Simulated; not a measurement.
# GeH₄+ (doublet): one geometry, many settings at distance Ge1–H3 = 4.297 Å

What do other methods and options give for GeH₄+ (doublet) at this geometry, and how long do they take?

The runs use an electronic-structure code, Gaussian basis; the settings change from run to run.

18 further runs of the same task are left out: 14 that didn't finish, 4 set aside as unsound or not needed.

### Step 1. What is computed

The geometry derives from a PBE0/def2-TZVP stationary point (not a proven minimum). One bond is set to the value named and the two fragments are kept rigid. No spin-orbit coupling is included. 

5 atoms, charge 1, spin multiplicity 2.

Atoms are counted from 1 here; the program's logs count them from 0.

Bond lengths: Ge1–H2 1.565 Å, Ge1–H4 1.565 Å, Ge1–H5 1.565 Å. Angles: H2–Ge1–H4 97.5°, H2–Ge1–H5 137.7°, H4–Ge1–H5 97.5°.

### Step 2. NEVPT2(1,2)/6-31G*

Contents of in.yaml:

```yaml
crystal:
  periodic: [false, false, false]
  atoms:
    - {symbol: Ge, position_ang: [0.013073, 0.023622, -0.023678]}
    - {symbol: H, position_ang: [0.574376, 1.057547, 1.008913]}
    - {symbol: H, position_ang: [-1.551246, -2.802959, 2.809615]}
    - {symbol: H, position_ang: [-0.546151, 1.054439, -1.060496]}
    - {symbol: H, position_ang: [0.580856, -1.011431, -1.051586]}
basis:
  gaussian: {orbitals: "6-31G*"}
total_charge: 1
magnetization: {spin_polarized: false, initial_magnetization: 1}
correlation: {method: sc_nevpt2, electrons: valence, active_space: {window: {electrons: 1, orbitals: 2}}}
```

Started as:

```console
$ dft run in.yaml --threads 1 --pin off --events-out ev --progress --plain --max-ram 2393MiB
```

Log:

```text
Functional definition: HF
  name "HF"
  cite "Fock, Z. Phys. 61, 126 (1930) doi:10.1007/BF01340294"
  parent pbe
  exchange = exact_x
  correlation = 0
439 factors; integrals over basis functions are off by at most 4.1e-4 eV
mean field evaluation 1: about -56510.9044 eV, gradient 1.1e1 eV
mean field evaluation 2: about -56510.9185 eV, gradient 1.1e1 eV
mean field evaluation 4: about -56516.5466 eV, gradient 5.9e0 eV
mean field evaluation 8: about -56516.7206 eV, gradient 6.2e-1 eV
mean field evaluation 16: about -56516.7238 eV, gradient 1.3e-6 eV
mean field -56516.72377411 eV, -2076.9512902874 hartree, gradient 1.3e-6 eV, S^2 0.750000; 1 other end points of the search recorded, 0 dependent functions left out
reference -56516.72377411 eV, -2076.9512902874 hartree; 18, 17 occupied and 25, 26 virtual orbitals, 439 factors
state -56516.72377411 eV, -2076.9512902874 hartree
state -56516.72377411 eV, -2076.9512902874 hartree; corrected -56523.22295165 eV, -2077.1901306564 hartree
WARN: 1 active orbitals are nearly empty or full. The corrections depend on them more than the energy does, and are more stable in an active space without them
Total energy: -56523.22295165 eV, -2077.1901306564 hartree
```

Wall time 0.93 s (1 thread of Arm Neoverse V2, shared host).

From the report: 2 determinants; active occupations 1.00, 0.00. The report marks this result as in doubt.

### Step 3. CCSD on UHF/6-31G

in.yaml, as its differences from that of step 2:

```diff
@@ -9,5 +9,6 @@
 basis:
-  gaussian: {orbitals: "6-31G*"}
+  gaussian: {orbitals: 6-31G, point_charges: [{charge: -0.50, position_ang: [4.751, -0.393, -0.610]}]}
 total_charge: 1
-magnetization: {spin_polarized: false, initial_magnetization: 1}
-correlation: {method: sc_nevpt2, electrons: valence, active_space: {window: {electrons: 1, orbitals: 2}}}
+magnetization: {spin_polarized: true, initial_magnetization: 1}
+correlation: {method: ccsd, electrons: outside_noble_gas}
+output: {forces: true}
```

Same command.

Log (excerpt; [...] marks lines left out):

```text
Functional definition: HF
  name "HF"
  cite "Fock, Z. Phys. 61, 126 (1930) doi:10.1007/BF01340294"
  parent pbe
[...]
379 factors; integrals over basis functions are off by at most 4.2e-4 eV
[...]
mean field -56516.56047080 eV, -2076.9452890013 hartree, gradient 2.1e-6 eV, S^2 0.750001; 4 other end points of the search recorded, 0 dependent functions left out
determinant -56516.56047080 eV, -2076.9452890013 hartree, with singles and doubles -56518.56839878 eV, -2077.0190789936 hartree
determinant -56514.13745682 eV, -2076.8562448798 hartree, with singles and doubles -56515.74188647 eV, -2076.9152065821 hartree
determinant -56513.85198264 eV, -2076.8457538973 hartree, with singles and doubles -56515.46378961 eV, -2076.9049867109 hartree
determinant -56513.84574394 eV, -2076.8455246292 hartree, with singles and doubles -56515.45655056 eV, -2076.9047206809 hartree
14 core orbitals not correlated: weight in the atoms' cores, before any rotation towards them, 0.998 or more for the frozen orbitals, at most 0.001 for the correlated occupied ones
reference -56516.56047080 eV, -2076.9452890013 hartree; 4, 3 occupied and 19, 20 virtual orbitals, 379 factors
second order -1.40456994 eV of doubles, -0.00000000 eV of singles
cycle   1  -2.00567440 eV  change   -6.5e-2 eV  update   9.8e-3
[...]
cycle  11  -2.01058326 eV  change    1.5e-7 eV  update   8.6e-7
[...]
Total energy: -56518.57105406 eV, -2077.0191765733 hartree
Atom 0 at     0.013073     0.023622    -0.023678 Å, force     1.503247     1.970831    -2.041176 eV/Å
Atom 1 at     0.574376     1.057547     1.008913 Å, force    -0.154253    -0.990922     0.838264 eV/Å
Atom 2 at    -1.551246    -2.802959     2.809615 Å, force     0.006114     0.011147    -0.011166 eV/Å
Atom 3 at    -0.546151     1.054439    -1.060496 Å, force    -0.896061    -0.170949     0.182974 eV/Å
Atom 4 at     0.580856    -1.011431    -1.051586 Å, force    -0.141988    -0.849434     0.995652 eV/Å
Dipole moment:     0.046645    -0.068775     0.050129 e Å
```

Run time: 1.8 s. Hardware: 1 thread of Arm Neoverse V2, shared host.

From the report: ⟨S²⟩ of the determinant 0.750 (pure doublet: 0.75); correlation -2.0106 eV; T1 0.010; largest double amplitude 0.05.

### Step 4. BCCD on UHF/6-31G

in.yaml, as its differences from that of step 3:

```diff
@@ -9,6 +9,6 @@
 basis:
-  gaussian: {orbitals: 6-31G, point_charges: [{charge: -0.50, position_ang: [4.751, -0.393, -0.610]}]}
+  gaussian: {orbitals: 6-31G}
 total_charge: 1
 magnetization: {spin_polarized: true, initial_magnetization: 1}
-correlation: {method: ccsd, electrons: outside_noble_gas}
+correlation: {method: bccd, electrons: outside_noble_gas}
 output: {forces: true}
```

Same command.

Log (excerpt; [...] marks lines left out):

```text
Functional definition: HF
  name "HF"
  cite "Fock, Z. Phys. 61, 126 (1930) doi:10.1007/BF01340294"
  parent pbe
[...]
382 factors; integrals over basis functions are off by at most 3.8e-4 eV
[...]
mean field -56515.05679808 eV, -2076.8900300480 hartree, gradient 6.1e-6 eV, S^2 0.750001; 4 other end points of the search recorded, 0 dependent functions left out
determinant -56515.05679808 eV, -2076.8900300480 hartree, with singles and doubles -56517.05939946 eV, -2076.9636242913 hartree
determinant -56512.63538061 eV, -2076.8010445974 hartree, with singles and doubles -56514.23474296 eV, -2076.8598200798 hartree
determinant -56512.35381173 eV, -2076.7906971318 hartree, with singles and doubles -56513.95883589 eV, -2076.8496806817 hartree
determinant -56512.34761560 eV, -2076.7904694281 hartree, with singles and doubles -56513.95260497 eV, -2076.8494516996 hartree
14 core orbitals not correlated: weight in the atoms' cores, before any rotation towards them, 0.998 or more for the frozen orbitals, at most 0.001 for the correlated occupied ones
reference -56515.05679808 eV, -2076.8900300480 hartree; 4, 3 occupied and 19, 20 virtual orbitals, 382 factors
second order -1.40163058 eV of doubles, -0.00000000 eV of singles
cycle   1  -2.00062591 eV  change   -6.5e-2 eV  update   9.8e-3
[...]
cycle  11  -2.00417726 eV  change    2.6e-7 eV  update   7.6e-7
[...]
Total energy: -56517.06097534 eV, -2076.9636822038 hartree
Atom 0 at     0.013073     0.023622    -0.023678 Å, force     1.123147     2.018256    -2.023030 eV/Å
Atom 1 at     0.574376     1.057547     1.008913 Å, force    -0.119518    -0.995407     0.835755 eV/Å
Atom 2 at    -1.551246    -2.802959     2.809615 Å, force     0.007076     0.012961    -0.012992 eV/Å
Atom 3 at    -0.546151     1.054439    -1.060496 Å, force    -0.890675    -0.203773     0.201810 eV/Å
Atom 4 at     0.580856    -1.011431    -1.051586 Å, force    -0.120030    -0.832037     0.998456 eV/Å
Dipole moment:     0.005745    -0.054319     0.054560 e Å
```

It took 2 s on 1 thread of Arm Neoverse V2, shared host.

From the report: ⟨S²⟩ of the determinant 0.750 (pure doublet: 0.75); correlation -2.0042 eV; largest double amplitude 0.06.

### Step 5. CISD/cc-pVDZ

in.yaml, as its differences from that of step 4:

```diff
@@ -9,6 +9,5 @@
 basis:
-  gaussian: {orbitals: 6-31G}
+  gaussian: {orbitals: cc-pVDZ, fitting: {mean_field: def2-universal-jkfit}}
 total_charge: 1
-magnetization: {spin_polarized: true, initial_magnetization: 1}
-correlation: {method: bccd, electrons: outside_noble_gas}
-output: {forces: true}
+magnetization: {spin_polarized: false, initial_magnetization: 1}
+correlation: {active_space: {ras: {orbitals: [8, 1, 29], electrons: 17, max_holes: 2, max_particles: 2}, fixed_orbitals: true}}
```

Same command.

Log:

```text
Functional definition: HF
  name "HF"
  cite "Fock, Z. Phys. 61, 126 (1930) doi:10.1007/BF01340294"
  parent pbe
  exchange = exact_x
  correlation = 0
338 factors; integrals over basis functions are off by at most 7.3e-1 eV
mean field evaluation 1: about -56518.0085 eV, gradient 1.1e1 eV
mean field evaluation 2: about -56523.1499 eV, gradient 1.2e1 eV
mean field evaluation 4: about -56523.7702 eV, gradient 2.8e0 eV
mean field evaluation 8: about -56523.8242 eV, gradient 1.7e-4 eV
mean field -56523.82424089 eV, -2077.2122276286 hartree, gradient 1.4e-6 eV, S^2 0.750000; 1 other end points of the search recorded, 0 dependent functions left out
reference -56523.82424089 eV, -2077.2122276286 hartree; 18, 17 occupied and 29, 30 virtual orbitals, 338 factors
state -56527.18425827 eV, -2077.3357059899 hartree
Total energy: -56527.18425827 eV, -2077.3357059899 hartree
```

Run time: 3.9 s. Hardware: 1 thread of Arm Neoverse V2, shared host.

From the report: 69,965 determinants.

### Step 6. NEVPT4(SD)(7,5)/6-31G

in.yaml, as its differences from that of step 5:

```diff
@@ -9,5 +9,6 @@
 basis:
-  gaussian: {orbitals: cc-pVDZ, fitting: {mean_field: def2-universal-jkfit}}
+  gaussian: {orbitals: 6-31G}
 total_charge: 1
 magnetization: {spin_polarized: false, initial_magnetization: 1}
-correlation: {active_space: {ras: {orbitals: [8, 1, 29], electrons: 17, max_holes: 2, max_particles: 2}, fixed_orbitals: true}}
+correlation: {method: fic_nevpt4_sd, electrons: outside_noble_gas, active_space: {window: {electrons: 7, orbitals: 5}}}
+accuracy: high
```

Launched as before.

Log:

```text
Functional definition: HF
  name "HF"
  cite "Fock, Z. Phys. 61, 126 (1930) doi:10.1007/BF01340294"
  parent pbe
  exchange = exact_x
  correlation = 0
642 factors; integrals over basis functions are off by at most 3.6e-9 eV
mean field evaluation 1: about -56509.4447 eV, gradient 9.0e0 eV
mean field evaluation 2: about -56509.4935 eV, gradient 9.0e0 eV
mean field evaluation 4: about -56514.8881 eV, gradient 5.7e0 eV
mean field evaluation 8: about -56515.0506 eV, gradient 5.7e-1 eV
mean field evaluation 16: about -56515.0570 eV, gradient 1.3e-8 eV
mean field -56515.05700455 eV, -2076.8900376356 hartree, gradient 1.4e-8 eV, S^2 0.750000; 1 other end points of the search recorded, 0 dependent functions left out
reference -56515.05700455 eV, -2076.8900376356 hartree; 18, 17 occupied and 19, 20 virtual orbitals, 642 factors
state -56515.60635626 eV, -2076.9102259388 hartree
state -56515.60635626 eV, -2076.9102259388 hartree; corrected -56516.93333147 eV, -2076.9589913782 hartree
Total energy: -56516.93333147 eV, -2076.9589913782 hartree
```

Wall time 1.8 s (1 thread of Arm Neoverse V2, shared host).

From the report: 50 determinants; active occupations 2.00, 2.00, 1.96, 1.00, 0.04.

### Step 7. CCSD on ROHF/def2-SVPD

in.yaml, as its differences from that of step 6:

```diff
@@ -9,6 +9,6 @@
 basis:
-  gaussian: {orbitals: 6-31G}
+  gaussian: {orbitals: def2-SVPD}
 total_charge: 1
 magnetization: {spin_polarized: false, initial_magnetization: 1}
-correlation: {method: fic_nevpt4_sd, electrons: outside_noble_gas, active_space: {window: {electrons: 7, orbitals: 5}}}
-accuracy: high
+correlation: {method: ccsd, electrons: outside_noble_gas}
+output: {forces: true}
```

The command is unchanged.

Log (excerpt; [...] marks lines left out):

```text
Functional definition: HF
  name "HF"
  cite "Fock, Z. Phys. 61, 126 (1930) doi:10.1007/BF01340294"
  parent pbe
[...]
685 factors; integrals over basis functions are off by at most 1.3e-3 eV
[...]
mean field -56517.60558404 eV, -2076.9836962045 hartree, gradient 1.3e-6 eV, S^2 0.750000; 1 other end points of the search recorded, 0 dependent functions left out
[...]
14 core orbitals not correlated: weight in the atoms' cores, before any rotation towards them, 1.000 or more for the frozen orbitals, at most 0.000 for the correlated occupied ones
reference -56517.60558404 eV, -2076.9836962045 hartree; 4, 3 occupied and 52, 53 virtual orbitals, 685 factors
second order -2.39913677 eV of doubles, -0.00000308 eV of singles
cycle   1  -2.89096822 eV  change   -4.9e-1 eV  update   5.6e-2
[...]
cycle  11  -3.10919358 eV  change   -1.8e-7 eV  update   2.7e-6
[...]
Total energy: -56520.71477762 eV, -2077.0979569610 hartree
Atom 0 at     0.013073     0.023622    -0.023678 Å, force     1.221996     2.309462    -2.315123 eV/Å
Atom 1 at     0.574376     1.057547     1.008913 Å, force    -0.213209    -1.218792     0.676580 eV/Å
Atom 2 at    -1.551246    -2.802959     2.809615 Å, force     0.009061     0.019365    -0.019417 eV/Å
Atom 3 at    -0.546151     1.054439    -1.060496 Å, force    -0.802926    -0.437793     0.437070 eV/Å
Atom 4 at     0.580856    -1.011431    -1.051586 Å, force    -0.214921    -0.672242     1.220890 eV/Å
Dipole moment:    -0.011893    -0.081084     0.081381 e Å
```

It took 7 s on 1 thread of Arm Neoverse V2, shared host.

From the report: correlation -3.1092 eV; T1 0.011; largest double amplitude 0.05.

### Step 8. All runs side by side

Where basis and cores are those of an earlier FCI/6-31G run (-56517.0979 eV), and the state is the same kind, the miss against it is given. † marks a result that the program doubts.

```csv
level,correlated,functions,energy (eV),from FCI (meV),time
"NEVPT2(1,2)/6-31G* †",valence,43,-56523.2230,,0.93 s
CCSD on UHF/6-31G (beside a point charge),outside noble gas,37,-56518.5711,,1.8 s
BCCD on UHF/6-31G,outside noble gas,37,-56517.0610,37.0,2 s
CISD/cc-pVDZ,valence,47,-56527.1843,,3.9 s
"NEVPT4(SD)(7,5)/6-31G",outside noble gas,37,-56516.9333,164.6,1.8 s
CCSD on ROHF/def2-SVPD,outside noble gas,70,-56520.7148,,7 s
```

### Step 9. Results

```
quantity                         value
    runs                             6
quickest  NEVPT2(1,2)/6-31G* †, 0.93 s
 slowest   CCSD on ROHF/def2-SVPD, 7 s
```

In words: Total energies in different bases, with other cores or another treatment of relativity can't be set against each other. CCSD on ROHF/def2-SVPD took 8 times as long as NEVPT2(1,2)/6-31G* †; the jobs differ in more than the method. Among the correlated runs with a miss given, it spans +37 to +165 meV.
